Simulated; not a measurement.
# InH3+ (doublet): correlated methods under varied settings at a displaced geometry (v2)

Aim: run InH3+ (doublet) at one geometry under a spread of methods and options, and see what each costs and gives.

The runs use an electronic-structure code, Gaussian basis; the settings change from run to run.

18 further runs of the same task are left out: 6 for a known fault of the program, 4 that didn't finish, 8 set aside as unsound or not needed.

## Step 1: What is computed

The geometry is a PBE0/def2-TZVP stationary point (not a proven minimum) with its atoms shifted at random (size 0.100 Å). No spin-orbit coupling is included. Elements past krypton take def2 core potentials.

4 atoms, charge 1, spin multiplicity 2.

Atoms are counted from 1 here; the program's logs count them from 0.

Bond lengths: In1–H3 1.669 Å, In1–H4 1.693 Å. Angles: H3–In1–H4 170.6°.

## Step 2: CASCI(3,2)/def2-SVP

in.yaml reads:

```yaml
crystal:
  periodic: [false, false, false]
  atoms:
    - {symbol: In, position_ang: [0.002209, -0.017977, 0.000240]}
    - {symbol: H, position_ang: [-0.162665, 2.342235, -0.057155]}
    - {symbol: H, position_ang: [-0.086045, -0.167527, -1.660129]}
    - {symbol: H, position_ang: [-0.002936, -0.126843, 1.689989]}
basis:
  gaussian: {orbitals: def2-SVP}
total_charge: 1
magnetization: {spin_polarized: false, initial_magnetization: 1}
correlation: {active_space: {window: {electrons: 3, orbitals: 2}, fixed_orbitals: true}}
accuracy: high
```

Launch:

```bash
> dft run in.yaml --threads 1 --pin off --events-out ev --progress --plain --max-ram 2393MiB
```

Output:

```text
Functional definition: HF
  name "HF"
  cite "Fock, Z. Phys. 61, 126 (1930) doi:10.1007/BF01340294"
  parent pbe
  exchange = exact_x
  correlation = 0
961 factors; integrals over basis functions are off by at most 2.9e-9 eV
mean field evaluation 1: about -5185.2464 eV, gradient 8.2e0 eV
mean field evaluation 2: about -5185.2526 eV, gradient 8.2e0 eV
mean field evaluation 4: about -5186.1688 eV, gradient 4.4e-1 eV
mean field evaluation 8: about -5186.1696 eV, gradient 2.5e-4 eV
mean field -5186.16955348 eV, -190.5882157783 hartree, gradient 2.4e-8 eV, S^2 0.750000; 0 other end points of the search recorded, 0 dependent functions left out
reference -5186.16955348 eV, -190.5882157783 hartree; 12, 11 occupied and 29, 30 virtual orbitals, 961 factors
state -5186.16955348 eV, -190.5882157783 hartree
Total energy: -5186.16955348 eV, -190.5882157783 hartree
```

Wall time 0.9 s (1 thread of Intel Xeon 6975P-C, shared host).

From the report: 2 determinants; active occupations 2.00, 1.00. With so small a space the active step adds no correlation: the energy is the mean field's.

## Step 3: MRCISD+Q(3,4)/def2-SVP

in.yaml: that of step 2 with these lines changed.

```diff
@@ -11,3 +11,4 @@
 magnetization: {spin_polarized: false, initial_magnetization: 1}
-correlation: {active_space: {window: {electrons: 3, orbitals: 2}, fixed_orbitals: true}}
-accuracy: high
+hamiltonian: {pseudopotentials: {relativity: scalar}}
+correlation: {method: fic_mrcisd_q, electrons: outside_noble_gas, active_space: {window: {electrons: 3, orbitals: 4}}}
+scf: {lower_state_search: off}
```

The command is unchanged.

Output, shortened:

```text
Functional definition: HF
  name "HF"
  cite "Fock, Z. Phys. 61, 126 (1930) doi:10.1007/BF01340294"
  parent pbe
[...]
492 factors; integrals over basis functions are off by at most 6.7e-4 eV
[...]
mean field -5186.16995699 eV, -190.5882306072 hartree, gradient 2.9e-6 eV, S^2 0.750000; 0 other end points of the search recorded, 0 dependent functions left out
reference -5186.16995699 eV, -190.5882306072 hartree; 12, 11 occupied and 29, 30 virtual orbitals, 492 factors
state -5186.73440540 eV, -190.6089737036 hartree
contracted CI cycle   1: correlation 0.00000000 eV, 0.0000000000 hartree, residual 7.67e0 eV
contracted CI cycle   2: correlation -1.10717585 eV, -0.0406879621 hartree, residual 1.71e0 eV
contracted CI cycle   3: correlation -1.16928406 eV, -0.0429703968 hartree, residual 6.11e-1 eV
contracted CI cycle   4: correlation -1.17870519 eV, -0.0433166169 hartree, residual 2.74e-1 eV
contracted CI cycle   5: correlation -1.18052844 eV, -0.0433836200 hartree, residual 1.09e-1 eV
contracted CI cycle   6: correlation -1.18076037 eV, -0.0433921433 hartree, residual 5.05e-2 eV
contracted CI cycle   7: correlation -1.18080349 eV, -0.0433937278 hartree, residual 1.77e-2 eV
contracted CI cycle   8: correlation -1.18080991 eV, -0.0433939639 hartree, residual 7.33e-3 eV
contracted CI cycle   9: correlation -1.18081116 eV, -0.0433940099 hartree, residual 3.24e-3 eV
contracted CI cycle  10: correlation -1.18081139 eV, -0.0433940181 hartree, residual 1.51e-3 eV
contracted CI cycle  11: correlation -1.18081143 eV, -0.0433940198 hartree, residual 6.11e-4 eV
state -5186.73440540 eV, -190.6089737036 hartree; corrected -5187.95613941 eV, -190.6538716002 hartree
Total energy: -5187.95613941 eV, -190.6538716002 hartree
Relativity: scalar
Checks for a lower state left out: stability, starts, cluster_reference, orbital_swaps, neighbouring_geometries, increment
```

It took 1 s on 1 thread of Intel Xeon 6975P-C, shared host.

From the report: 24 determinants; active occupations 1.96, 1.00, 0.03, 0.01.

## Step 4: NEVPT4(SD)(1,3)/def2-SVP

in.yaml: that of step 3 with these lines changed.

```diff
@@ -11,4 +11,2 @@
 magnetization: {spin_polarized: false, initial_magnetization: 1}
-hamiltonian: {pseudopotentials: {relativity: scalar}}
-correlation: {method: fic_mrcisd_q, electrons: outside_noble_gas, active_space: {window: {electrons: 3, orbitals: 4}}}
-scf: {lower_state_search: off}
+correlation: {method: fic_nevpt4_sd, electrons: outside_noble_gas, active_space: {window: {electrons: 1, orbitals: 3}}}
```

The command is unchanged.

Output:

```text
Functional definition: HF
  name "HF"
  cite "Fock, Z. Phys. 61, 126 (1930) doi:10.1007/BF01340294"
  parent pbe
  exchange = exact_x
  correlation = 0
492 factors; integrals over basis functions are off by at most 6.7e-4 eV
mean field evaluation 1: about -5185.2360 eV, gradient 8.2e0 eV
mean field evaluation 2: about -5185.2517 eV, gradient 8.2e0 eV
mean field evaluation 4: about -5186.1681 eV, gradient 4.4e-1 eV
mean field evaluation 8: about -5186.1695 eV, gradient 2.4e-2 eV
mean field -5186.16947934 eV, -190.5882130537 hartree, gradient 2.9e-6 eV, S^2 0.750000; 0 other end points of the search recorded, 0 dependent functions left out
reference -5186.16947934 eV, -190.5882130537 hartree; 12, 11 occupied and 29, 30 virtual orbitals, 492 factors
state -5186.16947934 eV, -190.5882130537 hartree
state -5186.16947934 eV, -190.5882130537 hartree; corrected -5187.87673752 eV, -190.6509536348 hartree
WARN: 2 active orbitals are nearly empty or full. The corrections depend on them more than the energy does, and are more stable in an active space without them
Total energy: -5187.87673752 eV, -190.6509536348 hartree
```

Wall time 1.2 s (1 thread of Intel Xeon 6975P-C, shared host).

From the report: 3 determinants; active occupations 1.00, 0.00, 0.00. The report marks this result as in doubt.

## Step 5: MRCISD+Q(relaxed)(1,6)/def2-SVP

in.yaml: that of step 4 with these lines changed.

```diff
@@ -11,2 +11,2 @@
 magnetization: {spin_polarized: false, initial_magnetization: 1}
-correlation: {method: fic_nevpt4_sd, electrons: outside_noble_gas, active_space: {window: {electrons: 1, orbitals: 3}}}
+correlation: {method: fic_mrcisd_q_relaxed, electrons: outside_noble_gas, active_space: {window: {electrons: 1, orbitals: 6}}}
```

Launched as before.

Output, shortened:

```text
Functional definition: HF
  name "HF"
  cite "Fock, Z. Phys. 61, 126 (1930) doi:10.1007/BF01340294"
  parent pbe
[...]
492 factors; integrals over basis functions are off by at most 6.7e-4 eV
[...]
mean field -5186.16947934 eV, -190.5882130537 hartree, gradient 2.9e-6 eV, S^2 0.750000; 0 other end points of the search recorded, 0 dependent functions left out
reference -5186.16947934 eV, -190.5882130537 hartree; 12, 11 occupied and 29, 30 virtual orbitals, 492 factors
state -5186.16947934 eV, -190.5882130537 hartree
contracted CI cycle   1: correlation 0.00000000 eV, 0.0000000000 hartree, residual 9.14e0 eV
contracted CI cycle   2: correlation -1.62661187 eV, -0.0597768835 hartree, residual 1.79e0 eV
contracted CI cycle   3: correlation -1.69766456 eV, -0.0623880218 hartree, residual 5.43e-1 eV
contracted CI cycle   4: correlation -1.70594580 eV, -0.0626923517 hartree, residual 2.36e-1 eV
contracted CI cycle   5: correlation -1.70745427 eV, -0.0627477869 hartree, residual 8.42e-2 eV
contracted CI cycle   6: correlation -1.70764911 eV, -0.0627549474 hartree, residual 2.73e-2 eV
contracted CI cycle   7: correlation -1.70766380 eV, -0.0627554873 hartree, residual 7.06e-3 eV
contracted CI cycle   8: correlation -1.70766485 eV, -0.0627555257 hartree, residual 1.76e-3 eV
contracted CI cycle   9: correlation -1.70766491 eV, -0.0627555279 hartree, residual 5.02e-4 eV
state -5186.16947934 eV, -190.5882130537 hartree; corrected -5187.96296881 eV, -190.6541225763 hartree
WARN: 5 active orbitals are nearly empty or full. The corrections depend on them more than the energy does, and are more stable in an active space without them
Total energy: -5187.96296881 eV, -190.6541225763 hartree
```

It took 1.6 s on 1 thread of Intel Xeon 6975P-C, shared host.

From the report: 6 determinants; active occupations 1.00, 0.00, 0.00, 0.00, 0.00, 0.00. The report marks this result as in doubt.

## Step 6: BCCD on ROHF/def2-TZVP

in.yaml: that of step 5 with these lines changed.

```diff
@@ -8,5 +8,5 @@
 basis:
-  gaussian: {orbitals: def2-SVP}
+  gaussian: {orbitals: def2-TZVP}
 total_charge: 1
 magnetization: {spin_polarized: false, initial_magnetization: 1}
-correlation: {method: fic_mrcisd_q_relaxed, electrons: outside_noble_gas, active_space: {window: {electrons: 1, orbitals: 6}}}
+correlation: {method: bccd, electrons: outside_noble_gas, diis_vectors: 1}
```

Launched as before.

Output, shortened:

```text
Functional definition: HF
  name "HF"
  cite "Fock, Z. Phys. 61, 126 (1930) doi:10.1007/BF01340294"
  parent pbe
[...]
639 factors; integrals over basis functions are off by at most 1.1e-3 eV
[...]
mean field -5186.41818456 eV, -190.5973528020 hartree, gradient 1.9e-6 eV, S^2 0.750000; 0 other end points of the search recorded, 0 dependent functions left out
[...]
9 core orbitals not correlated: weight in the atoms' cores, before any rotation towards them, 0.992 or more for the frozen orbitals, at most 0.005 for the correlated occupied ones
reference -5186.41818456 eV, -190.5973528020 hartree; 3, 2 occupied and 56, 57 virtual orbitals, 639 factors
second order -1.44503108 eV of doubles, -0.00482585 eV of singles
cycle   1  -1.75236889 eV  change   -3.0e-1 eV  update   4.8e-2
[...]
cycle  14  -1.90173050 eV  change    8.0e-7 eV  update   3.1e-6
Total energy: -5188.31991506 eV, -190.6672401087 hartree
```

It took 3.4 s on 1 thread of Intel Xeon 6975P-C, shared host; peak memory 0.27 GiB.

From the report: correlation -1.9017 eV; largest double amplitude 0.07.

## Step 7: CCSD on ROHF/def2-SVP

in.yaml: that of step 6 with these lines changed.

```diff
@@ -8,5 +8,7 @@
 basis:
-  gaussian: {orbitals: def2-TZVP}
+  gaussian: {orbitals: def2-SVP}
 total_charge: 1
 magnetization: {spin_polarized: false, initial_magnetization: 1}
-correlation: {method: bccd, electrons: outside_noble_gas, diis_vectors: 1}
+correlation: {method: ccsd, electrons: outside_noble_gas, diis_vectors: 12}
+scf: {lower_state_search: light}
+output: {forces: true}
```

Launched as before.

Output, shortened:

```text
Functional definition: HF
  name "HF"
  cite "Fock, Z. Phys. 61, 126 (1930) doi:10.1007/BF01340294"
  parent pbe
[...]
492 factors; integrals over basis functions are off by at most 6.7e-4 eV
[...]
mean field -5186.16947934 eV, -190.5882130537 hartree, gradient 2.9e-6 eV, S^2 0.750000; 0 other end points of the search recorded, 0 dependent functions left out
9 core orbitals not correlated: weight in the atoms' cores, before any rotation towards them, 0.992 or more for the frozen orbitals, at most 0.005 for the correlated occupied ones
reference -5186.16947934 eV, -190.5882130537 hartree; 3, 2 occupied and 29, 30 virtual orbitals, 492 factors
second order -1.29008425 eV of doubles, -0.00475178 eV of singles
cycle   1  -1.59130863 eV  change   -3.0e-1 eV  update   4.7e-2
[...]
cycle  10  -1.74205723 eV  change   -3.8e-6 eV  update   4.2e-6
[...]
Total energy: -5187.91153657 eV, -190.6522324762 hartree
Atom 0 at     0.002209    -0.017977     0.000240 Å, force    -0.108985    -0.215343     0.362999 eV/Å
Atom 1 at    -0.162665     2.342235    -0.057155 Å, force    -0.003489     0.118099     0.002099 eV/Å
Atom 2 at    -0.086045    -0.167527    -1.660129 Å, force     0.046182     0.028713    -0.409157 eV/Å
Atom 3 at    -0.002936    -0.126843     1.689989 Å, force     0.066292     0.068531     0.044058 eV/Å
Dipole moment:     0.011416     0.169612    -0.006585 e Å
```

It took 1.1 s on 1 thread of Intel Xeon 6975P-C, shared host.

From the report: correlation -1.7421 eV; T1 0.016; largest double amplitude 0.08.

## Step 8: The runs in one table

Where basis and cores are those of an earlier FCI/def2-SVP run (-5187.9396 eV), and the state is the same kind, the miss against it is given. † marks a result that the program doubts.

```csv
level,correlated,functions,energy (eV),from FCI (meV),time
"CASCI(3,2)/def2-SVP",,41,-5186.1696,1770.0,0.9 s
"MRCISD+Q(3,4)/def2-SVP (relativity set)",outside noble gas,41,-5187.9561,,1 s
"NEVPT4(SD)(1,3)/def2-SVP †",outside noble gas,41,-5187.8767,62.9,1.2 s
"MRCISD+Q(relaxed)(1,6)/def2-SVP †",outside noble gas,41,-5187.9630,-23.4,1.6 s
BCCD on ROHF/def2-TZVP,outside noble gas,68,-5188.3199,,3.4 s
CCSD on ROHF/def2-SVP,outside noble gas,41,-5187.9115,28.1,1.1 s
```

## Step 9: Summary of results

| quantity | value |
| --- | --- |
| runs | 6 |
| quickest | CASCI(3,2)/def2-SVP, 0.9 s |
| slowest | BCCD on ROHF/def2-TZVP, 3.4 s |

What this shows: Total energies in different bases, with other cores or another treatment of relativity can't be set against each other. BCCD on ROHF/def2-TZVP took 4 times as long as CASCI(3,2)/def2-SVP; the jobs differ in more than the method. Among the correlated runs with a miss given, it spans -23 to +63 meV. Hartree-Fock, CASSCF and CASCI lack dynamic correlation by design.
